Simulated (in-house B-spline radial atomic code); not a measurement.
# Pu²¹⁺: binding energies from hole states

Wanted: ΔSCF binding energies of Pu²¹⁺.

Method: Dirac-Hartree-Fock, average of configuration, Fermi nucleus, basis-set limit. Code: in-house B-spline radial atomic code version 1.

## (1) The system

| Quantity | Value |
| --- | --- |
| element | plutonium (Z = 94) |
| charge | +21 |
| electrons | 73 |
| configuration | [Xe] 4f14 5d5 |
| Hamiltonian | Dirac-Coulomb |
| nucleus | Fermi, rms radius 5.895 fm |

The outer shells:

[Xe] 4f14 5d5
```
[Xe] core
4f [↑↓][↑↓][↑↓][↑↓][↑↓][↑↓][↑↓]
5d [↑ ][↑ ][↑ ][↑ ][↑ ]
```

The boxes draw the filling by Hund's rule, which heavy ions in jj coupling don't follow; these runs average over all states of the configuration.

Settings, as recorded:

```ini
Z = 94
electrons = 73.0
configuration = [Xe] 4f14 5d5
hamiltonian = dirac
method = hf
spin_polarised = False
nucleus = fermi
rms_radius = 5.8948
mass_number = 244
atomic_mass = 244.064204401
speed_of_light = 137.035999084
```

The reference is known from an earlier run: -29503.191989 hartree in all. Up to eight levels, counted from the top:

| orbital | occupation | energy (eV) | <r> (bohr) |
| --- | --- | --- | --- |
| 4d5/2 | 6 | -1286.71 | 0.3477 |
| 4f5/2 | 6 | -920.77 | 0.3331 |
| 4f7/2 | 8 | -907.71 | 0.3382 |
| 5s1/2 | 2 | -804.68 | 0.6234 |
| 5p1/2 | 2 | -729.02 | 0.6404 |
| 5p3/2 | 4 | -656.66 | 0.7010 |
| 5d3/2 | 2 | -545.67 | 0.7456 |
| 5d5/2 | 3 | -533.60 | 0.7640 |

## (2) The 1s hole

The settings differ from step 1 so:

```diff
@@ -1,4 +1,4 @@
 Z = 94
-electrons = 73.0
-configuration = [Xe] 4f14 5d5
+electrons = 72.0
+configuration = 1s1 2s2 2p6 3s2 3p6 3d10 4s2 4p6 4d10 4f14 5s2 5p6 5d5
 hamiltonian = dirac
```

Main fields of the result record, rounded:

```text
{
  "status": "converged",
  "iterations": 9,
  "energy [hartree]": {"total": -24980.4011508, "kinetic": 30321.9170716, "nuclear": -64072.4095105, "coulomb": 9159.39168183, "exact_exchange": -389.300393721},
  "breit [hartree]": {"gaunt": 24.32071, "retardation": -3.226757, "frequency_dependence": -0.616308},
  "qed [hartree]": {"self_energy": 23.51428, "uehling": -5.852722, "wichmann_kroll": 0.3192163},
  "total_with_corrections [hartree]": -24941.9086648,
  "orbitals [hartree, bohr; first row names the columns]": [
    ["name", "occ", "eps", "<r>"],
    ["1s1/2", 1.0, -4592.1632, 0.013203],
    ["2s1/2", 2.0, -891.84607, 0.05419],
    ["2p1/2", 2.0, -866.41772, 0.043582],
    ["2p3/2", 4.0, -703.49648, 0.05407],
    ["3s1/2", 2.0, -244.88507, 0.14084],
    ["3p1/2", 2.0, -231.91743, 0.13174],
    ["3p3/2", 4.0, -193.66194, 0.15044],
    ["3d3/2", 4.0, -171.57814, 0.12953],
    ["3d5/2", 6.0, -163.89104, 0.13508],
    ["4s1/2", 2.0, -78.750085, 0.30434],
    ["4p1/2", 2.0, -72.551569, 0.30128],
    ["4p3/2", 4.0, -62.225276, 0.33608],
    ["4d3/2", 4.0, -51.846712, 0.33128],
    ["4d5/2", 6.0, -49.916764, 0.34178],
    ["4f5/2", 6.0, -36.186399, 0.32628],
    ["4f7/2", 8.0, -35.672268, 0.33131],
    ["5s1/2", 2.0, -31.314399, 0.61232],
    ["5p1/2", 2.0, -28.551943, 0.62654],
    ["5p3/2", 4.0, -25.72145, 0.68621],
    ["5d3/2", 2.0, -21.531766, 0.72675],
    ["5d5/2", 3.0, -21.050421, 0.74483]
  ],
  "sum_r [bohr^k]": {"-1": 681.7302, "1": 22.35061, "2": 11.29095},
  "energy_minus_base [hartree]": 4522.79084,
  "energy_minus_base_with_corrections [hartree]": 4493.59788
}
```

Run time: 0.95 s. Hardware: 1 thread, shared host.

energy_minus_base is the energy less that of the reference run.

Radial density 4πr²n(r) and radial functions P(r) = rR(r):

| r (bohr) | 4πr²n | 1s1/2 | 5d5/2 |
| --- | --- | --- | --- |
| 0.00129 | 21.60 | 3.5089 | 0.0000 |
| 0.00193 | 34.49 | 4.4378 | 0.0001 |
| 0.00288 | 51.64 | 5.4390 | 0.0004 |
| 0.00429 | 70.77 | 6.3749 | 0.0012 |
| 0.00641 | 86.20 | 7.0062 | 0.0037 |
| 0.00956 | 91.46 | 6.9837 | 0.0109 |
| 0.0143 | 92.64 | 6.0154 | 0.0306 |
| 0.0213 | 116.2 | 4.1893 | 0.0789 |
| 0.0318 | 167.6 | 2.1198 | 0.1839 |
| 0.0475 | 178.4 | 0.6733 | 0.3641 |
| 0.0709 | 149.6 | 0.1113 | 0.5508 |
| 0.106 | 179.2 | 0.0057 | 0.4897 |
| 0.158 | 137.4 | -0.0027 | -0.0837 |
| 0.236 | 121.9 | 0.0000 | -0.7669 |
| 0.352 | 105.3 | 0.0009 | -0.4233 |
| 0.525 | 42.64 | -0.0001 | 0.8921 |
| 0.784 | 22.68 | -0.0003 | 1.3504 |
| 1.17 | 2.468 | -0.0001 | 0.5709 |
| 1.75 | 0.02047 | 0.0000 | 0.0614 |
| 2.61 | 4.610e-06 | 0.0000 | 0.0010 |

Clear maxima of the radial density (full grid of the record): 0.0096, 0.039, 0.11, 0.29 bohr.

## (3) The 2s hole

The settings differ from step 2 so:

```diff
@@ -2,3 +2,3 @@
 electrons = 72.0
-configuration = 1s1 2s2 2p6 3s2 3p6 3d10 4s2 4p6 4d10 4f14 5s2 5p6 5d5
+configuration = 1s2 2s1 2p6 3s2 3p6 3d10 4s2 4p6 4d10 4f14 5s2 5p6 5d5
 hamiltonian = dirac
```

Main fields:

```text
{
  "status": "converged",
  "iterations": 9,
  "energy [hartree]": {"total": -28631.530973, "kinetic": 35161.5189574, "nuclear": -72676.9786887, "coulomb": 9320.65656724, "exact_exchange": -436.727808939},
  "breit [hartree]": {"gaunt": 42.79182, "retardation": -4.525606, "frequency_dependence": -1.158047},
  "qed [hartree]": {"self_energy": 34.93772, "uehling": -8.986823, "wichmann_kroll": 0.4921221},
  "total_with_corrections [hartree]": -28567.9439636,
  "orbitals [hartree, bohr; first row names the columns]": [
    ["name", "occ", "eps", "<r>"],
    ["1s1/2", 2.0, -4544.433, 0.013226],
    ["2s1/2", 1.0, -886.3823, 0.054642],
    ["2p1/2", 2.0, -855.37291, 0.044001],
    ["2p3/2", 4.0, -697.05218, 0.054418],
    ["3s1/2", 2.0, -243.45889, 0.14133],
    ["3p1/2", 2.0, -230.14875, 0.1325],
    ["3p3/2", 4.0, -192.6899, 0.15101],
    ["3d3/2", 4.0, -171.35362, 0.12983],
    ["3d5/2", 6.0, -163.76089, 0.13531],
    ["4s1/2", 2.0, -78.403603, 0.30533],
    ["4p1/2", 2.0, -72.121598, 0.30265],
    ["4p3/2", 4.0, -61.995493, 0.33709],
    ["4d3/2", 4.0, -51.804255, 0.33169],
    ["4d5/2", 6.0, -49.898795, 0.34207],
    ["4f5/2", 6.0, -36.268784, 0.32587],
    ["4f7/2", 8.0, -35.752741, 0.33089],
    ["5s1/2", 2.0, -31.222368, 0.61399],
    ["5p1/2", 2.0, -28.441076, 0.62884],
    ["5p3/2", 4.0, -25.662012, 0.68779],
    ["5d3/2", 2.0, -21.524043, 0.72726],
    ["5d5/2", 3.0, -21.04825, 0.74512]
  ],
  "sum_r [bohr^k]": {"-1": 773.3251, "1": 22.34227, "2": 11.31802},
  "energy_minus_base [hartree]": 871.661016,
  "energy_minus_base_with_corrections [hartree]": 867.562577
}
```

Wall time 0.91 s (1 thread, shared host).

## (4) The 2p1/2 hole

In configurations, a minus sign after the shell means j = l − 1/2 and a plus sign j = l + 1/2; the count of electrons follows.

The settings differ from step 3 so:

```diff
@@ -2,3 +2,3 @@
 electrons = 72.0
-configuration = 1s2 2s1 2p6 3s2 3p6 3d10 4s2 4p6 4d10 4f14 5s2 5p6 5d5
+configuration = 1s2 2s2 2p-1 2p+4 3s2 3p6 3d10 4s2 4p6 4d10 4f14 5s2 5p6 5d5
 hamiltonian = dirac
```

Main fields:

```text
{
  "status": "converged",
  "iterations": 9,
  "energy [hartree]": {"total": -28662.6260669, "kinetic": 35212.0698113, "nuclear": -72731.4043101, "coulomb": 9294.47586065, "exact_exchange": -437.767428735},
  "breit [hartree]": {"gaunt": 41.02402, "retardation": -4.342575, "frequency_dependence": -1.134987},
  "qed [hartree]": {"self_energy": 36.98693, "uehling": -9.506502, "wichmann_kroll": 0.5176594},
  "total_with_corrections [hartree]": -28599.0423605,
  "orbitals [hartree, bohr; first row names the columns]": [
    ["name", "occ", "eps", "<r>"],
    ["1s1/2", 2.0, -4549.8115, 0.013216],
    ["2s1/2", 2.0, -886.25206, 0.054456],
    ["2p1/2", 1.0, -859.24166, 0.044141],
    ["2p3/2", 4.0, -699.50885, 0.054326],
    ["3s1/2", 2.0, -243.93925, 0.14124],
    ["3p1/2", 2.0, -230.07005, 0.13236],
    ["3p3/2", 4.0, -192.98149, 0.15085],
    ["3d3/2", 4.0, -171.29116, 0.12983],
    ["3d5/2", 6.0, -163.91322, 0.13517],
    ["4s1/2", 2.0, -78.514613, 0.30504],
    ["4p1/2", 2.0, -72.108164, 0.30263],
    ["4p3/2", 4.0, -62.06407, 0.3368],
    ["4d3/2", 4.0, -51.787506, 0.33173],
    ["4d5/2", 6.0, -49.932326, 0.34185],
    ["4f5/2", 6.0, -36.249087, 0.32597],
    ["4f7/2", 8.0, -35.734989, 0.33097],
    ["5s1/2", 2.0, -31.251588, 0.61348],
    ["5p1/2", 2.0, -28.437129, 0.62887],
    ["5p3/2", 4.0, -25.679976, 0.68733],
    ["5d3/2", 2.0, -21.519415, 0.72737],
    ["5d5/2", 3.0, -21.056188, 0.74479]
  ],
  "sum_r [bohr^k]": {"-1": 773.9152, "1": 22.34503, "2": 11.31186},
  "energy_minus_base [hartree]": 840.565922,
  "energy_minus_base_with_corrections [hartree]": 836.46418
}
```

Run time: 0.92 s. Hardware: 1 thread, shared host.

## (5) The 2p3/2 hole

The settings differ from step 4 so:

```diff
@@ -2,3 +2,3 @@
 electrons = 72.0
-configuration = 1s2 2s2 2p-1 2p+4 3s2 3p6 3d10 4s2 4p6 4d10 4f14 5s2 5p6 5d5
+configuration = 1s2 2s2 2p-2 2p+3 3s2 3p6 3d10 4s2 4p6 4d10 4f14 5s2 5p6 5d5
 hamiltonian = dirac
```

Main fields:

```text
{
  "status": "converged",
  "iterations": 9,
  "energy [hartree]": {"total": -28819.170134, "kinetic": 35816.6281857, "nuclear": -73517.5892114, "coulomb": 9323.20803362, "exact_exchange": -441.417141911},
  "breit [hartree]": {"gaunt": 42.64997, "retardation": -4.33816, "frequency_dependence": -0.8904169},
  "qed [hartree]": {"self_energy": 36.9996, "uehling": -9.600867, "wichmann_kroll": 0.5237638},
  "total_with_corrections [hartree]": -28753.7880662,
  "orbitals [hartree, bohr; first row names the columns]": [
    ["name", "occ", "eps", "<r>"],
    ["1s1/2", 2.0, -4543.7422, 0.013222],
    ["2s1/2", 2.0, -884.70425, 0.054509],
    ["2p1/2", 2.0, -856.27335, 0.044008],
    ["2p3/2", 3.0, -698.24992, 0.054622],
    ["3s1/2", 2.0, -243.69555, 0.14135],
    ["3p1/2", 2.0, -230.18687, 0.13249],
    ["3p3/2", 4.0, -192.58899, 0.1509],
    ["3d3/2", 4.0, -171.41651, 0.12978],
    ["3d5/2", 6.0, -163.65806, 0.13538],
    ["4s1/2", 2.0, -78.457135, 0.30522],
    ["4p1/2", 2.0, -72.131124, 0.30263],
    ["4p3/2", 4.0, -61.974018, 0.33715],
    ["4d3/2", 4.0, -51.821176, 0.33161],
    ["4d5/2", 6.0, -49.879159, 0.34217],
    ["4f5/2", 6.0, -36.270691, 0.32586],
    ["4f7/2", 8.0, -35.7531, 0.3309],
    ["5s1/2", 2.0, -31.23671, 0.61376],
    ["5p1/2", 2.0, -28.443684, 0.62879],
    ["5p3/2", 4.0, -25.656363, 0.68792],
    ["5d3/2", 2.0, -21.528337, 0.72712],
    ["5d5/2", 3.0, -21.043548, 0.74529]
  ],
  "sum_r [bohr^k]": {"-1": 782.2801, "1": 22.34307, "2": 11.31881},
  "energy_minus_base [hartree]": 684.021855,
  "energy_minus_base_with_corrections [hartree]": 681.718474
}
```

It took 0.92 s on 1 thread, shared host.

## (6) The 3s hole

The settings differ from step 5 so:

```diff
@@ -2,3 +2,3 @@
 electrons = 72.0
-configuration = 1s2 2s2 2p-2 2p+3 3s2 3p6 3d10 4s2 4p6 4d10 4f14 5s2 5p6 5d5
+configuration = 1s2 2s2 2p6 3s1 3p6 3d10 4s2 4p6 4d10 4f14 5s2 5p6 5d5
 hamiltonian = dirac
```

Main fields:

```text
{
  "status": "converged",
  "iterations": 9,
  "energy [hartree]": {"total": -29266.0389813, "kinetic": 36151.4861669, "nuclear": -74398.9976511, "coulomb": 9433.29290073, "exact_exchange": -451.820397838},
  "breit [hartree]": {"gaunt": 44.86246, "retardation": -4.71731, "frequency_dependence": -1.127962},
  "qed [hartree]": {"self_energy": 36.67509, "uehling": -9.443367, "wichmann_kroll": 0.5158515},
  "total_with_corrections [hartree]": -29199.2373001,
  "orbitals [hartree, bohr; first row names the columns]": [
    ["name", "occ", "eps", "<r>"],
    ["1s1/2", 2.0, -4533.0257, 0.013226],
    ["2s1/2", 2.0, -878.93309, 0.054682],
    ["2p1/2", 2.0, -848.5344, 0.044164],
    ["2p3/2", 4.0, -691.51456, 0.054615],
    ["3s1/2", 1.0, -242.51459, 0.14232],
    ["3p1/2", 2.0, -227.96232, 0.13322],
    ["3p3/2", 4.0, -190.95934, 0.15184],
    ["3d3/2", 4.0, -169.64724, 0.13078],
    ["3d5/2", 6.0, -162.2557, 0.13624],
    ["4s1/2", 2.0, -78.111611, 0.30599],
    ["4p1/2", 2.0, -71.809541, 0.30378],
    ["4p3/2", 4.0, -61.746344, 0.33825],
    ["4d3/2", 4.0, -51.574242, 0.33311],
    ["4d5/2", 6.0, -49.701604, 0.3434],
    ["4f5/2", 6.0, -36.320312, 0.32626],
    ["4f7/2", 8.0, -35.810582, 0.33119],
    ["5s1/2", 2.0, -31.153846, 0.61527],
    ["5p1/2", 2.0, -28.366197, 0.63052],
    ["5p3/2", 4.0, -25.599177, 0.6895],
    ["5d3/2", 2.0, -21.470195, 0.72932],
    ["5d5/2", 3.0, -21.001368, 0.74702]
  ],
  "sum_r [bohr^k]": {"-1": 791.6536, "1": 22.32107, "2": 11.35827},
  "energy_minus_base [hartree]": 237.153008,
  "energy_minus_base_with_corrections [hartree]": 236.26924
}
```

It took 0.92 s on 1 thread, shared host.

## (7) The 3p1/2 hole

The settings differ from step 6 so:

```diff
@@ -2,3 +2,3 @@
 electrons = 72.0
-configuration = 1s2 2s2 2p6 3s1 3p6 3d10 4s2 4p6 4d10 4f14 5s2 5p6 5d5
+configuration = 1s2 2s2 2p6 3s2 3p-1 3p+4 3d10 4s2 4p6 4d10 4f14 5s2 5p6 5d5
 hamiltonian = dirac
```

Main fields:

```text
{
  "status": "converged",
  "iterations": 9,
  "energy [hartree]": {"total": -29280.1267802, "kinetic": 36172.6158815, "nuclear": -74424.9185136, "coulomb": 9424.56472651, "exact_exchange": -452.388874615},
  "breit [hartree]": {"gaunt": 44.51013, "retardation": -4.684065, "frequency_dependence": -1.135584},
  "qed [hartree]": {"self_energy": 37.14318, "uehling": -9.563498, "wichmann_kroll": 0.5216552},
  "total_with_corrections [hartree]": -29213.2972717,
  "orbitals [hartree, bohr; first row names the columns]": [
    ["name", "occ", "eps", "<r>"],
    ["1s1/2", 2.0, -4534.0642, 0.013225],
    ["2s1/2", 2.0, -879.64749, 0.05463],
    ["2p1/2", 2.0, -848.68081, 0.044199],
    ["2p3/2", 4.0, -692.02702, 0.054602],
    ["3s1/2", 2.0, -241.98997, 0.14192],
    ["3p1/2", 1.0, -228.80615, 0.13364],
    ["3p3/2", 4.0, -191.45363, 0.15172],
    ["3d3/2", 4.0, -169.45948, 0.13072],
    ["3d5/2", 6.0, -162.51646, 0.13616],
    ["4s1/2", 2.0, -78.216027, 0.30602],
    ["4p1/2", 2.0, -71.727016, 0.3036],
    ["4p3/2", 4.0, -61.78902, 0.3381],
    ["4d3/2", 4.0, -51.579612, 0.33304],
    ["4d5/2", 6.0, -49.725354, 0.34325],
    ["4f5/2", 6.0, -36.290351, 0.32644],
    ["4f7/2", 8.0, -35.826476, 0.33096],
    ["5s1/2", 2.0, -31.177414, 0.61493],
    ["5p1/2", 2.0, -28.348646, 0.63075],
    ["5p3/2", 4.0, -25.609235, 0.68925],
    ["5d3/2", 2.0, -21.471974, 0.72923],
    ["5d5/2", 3.0, -21.006955, 0.7468]
  ],
  "sum_r [bohr^k]": {"-1": 791.9319, "1": 22.3236, "2": 11.355},
  "energy_minus_base [hartree]": 223.065209,
  "energy_minus_base_with_corrections [hartree]": 222.209269
}
```

Wall time 0.92 s (1 thread, shared host).

## (8) The 3p3/2 hole

The settings differ from step 7 so:

```diff
@@ -2,3 +2,3 @@
 electrons = 72.0
-configuration = 1s2 2s2 2p6 3s2 3p-1 3p+4 3d10 4s2 4p6 4d10 4f14 5s2 5p6 5d5
+configuration = 1s2 2s2 2p6 3s2 3p-2 3p+3 3d10 4s2 4p6 4d10 4f14 5s2 5p6 5d5
 hamiltonian = dirac
```

Main fields:

```text
{
  "status": "converged",
  "iterations": 9,
  "energy [hartree]": {"total": -29316.726048, "kinetic": 36315.2647806, "nuclear": -74618.1113648, "coulomb": 9439.97149817, "exact_exchange": -453.85096192},
  "breit [hartree]": {"gaunt": 44.85286, "retardation": -4.683574, "frequency_dependence": -1.068419},
  "qed [hartree]": {"self_energy": 37.15327, "uehling": -9.588925, "wichmann_kroll": 0.5232762},
  "total_with_corrections [hartree]": -29249.5001413,
  "orbitals [hartree, bohr; first row names the columns]": [
    ["name", "occ", "eps", "<r>"],
    ["1s1/2", 2.0, -4532.5563, 0.013226],
    ["2s1/2", 2.0, -878.91527, 0.054647],
    ["2p1/2", 2.0, -848.32479, 0.044164],
    ["2p3/2", 4.0, -691.14906, 0.054661],
    ["3s1/2", 2.0, -241.71257, 0.14197],
    ["3p1/2", 2.0, -228.17674, 0.13325],
    ["3p3/2", 3.0, -191.28939, 0.15237],
    ["3d3/2", 4.0, -169.55592, 0.13084],
    ["3d5/2", 6.0, -161.98543, 0.13628],
    ["4s1/2", 2.0, -78.175546, 0.30619],
    ["4p1/2", 2.0, -71.8055, 0.30384],
    ["4p3/2", 4.0, -61.706552, 0.33798],
    ["4d3/2", 4.0, -51.560957, 0.33322],
    ["4d5/2", 6.0, -49.679146, 0.34358],
    ["4f5/2", 6.0, -36.320129, 0.32635],
    ["4f7/2", 8.0, -35.78257, 0.33153],
    ["5s1/2", 2.0, -31.168166, 0.61512],
    ["5p1/2", 2.0, -28.365132, 0.63056],
    ["5p3/2", 4.0, -25.589458, 0.68969],
    ["5d3/2", 2.0, -21.466847, 0.72945],
    ["5d5/2", 3.0, -20.995705, 0.74724]
  ],
  "sum_r [bohr^k]": {"-1": 793.9875, "1": 22.31872, "2": 11.36139},
  "energy_minus_base [hartree]": 186.465941,
  "energy_minus_base_with_corrections [hartree]": 186.006399
}
```

Run time: 0.93 s. Hardware: 1 thread, shared host.

## (9) What the holes cost

| hole | ΔSCF (eV) | with Breit, QED, recoil (eV) | −ε of the parent (eV) | −ε less ΔSCF (eV) |
| --- | --- | --- | --- | --- |
| 1s | 123071.4 | 122277.0 | 123167.1 | 95.71 |
| 2s | 23719.1 | 23607.6 | 23772.3 | 53.20 |
| 2p1/2 | 22873.0 | 22761.3 | 22932.1 | 59.13 |
| 2p3/2 | 18613.2 | 18550.5 | 18665.9 | 52.68 |
| 3s | 6453.26 | 6429.21 | 6479.49 | 26.22 |
| 3p1/2 | 6069.91 | 6046.62 | 6097.75 | 27.83 |
| 3p3/2 | 5074.00 | 5061.49 | 5098.38 | 24.39 |

Relaxation of the remaining electrons brings each binding energy under −ε, by 95.7 eV for 1s and 24.39 eV for 3p3/2. The difference of the 1s and 2p3/2 holes gives a Kα1 line at 103726.5 eV for this charge state (with Breit, QED and recoil). The spin-orbit splitting of the 2p hole is 4210.85 eV with those corrections. Values are for the free ion, measured from the vacuum level.
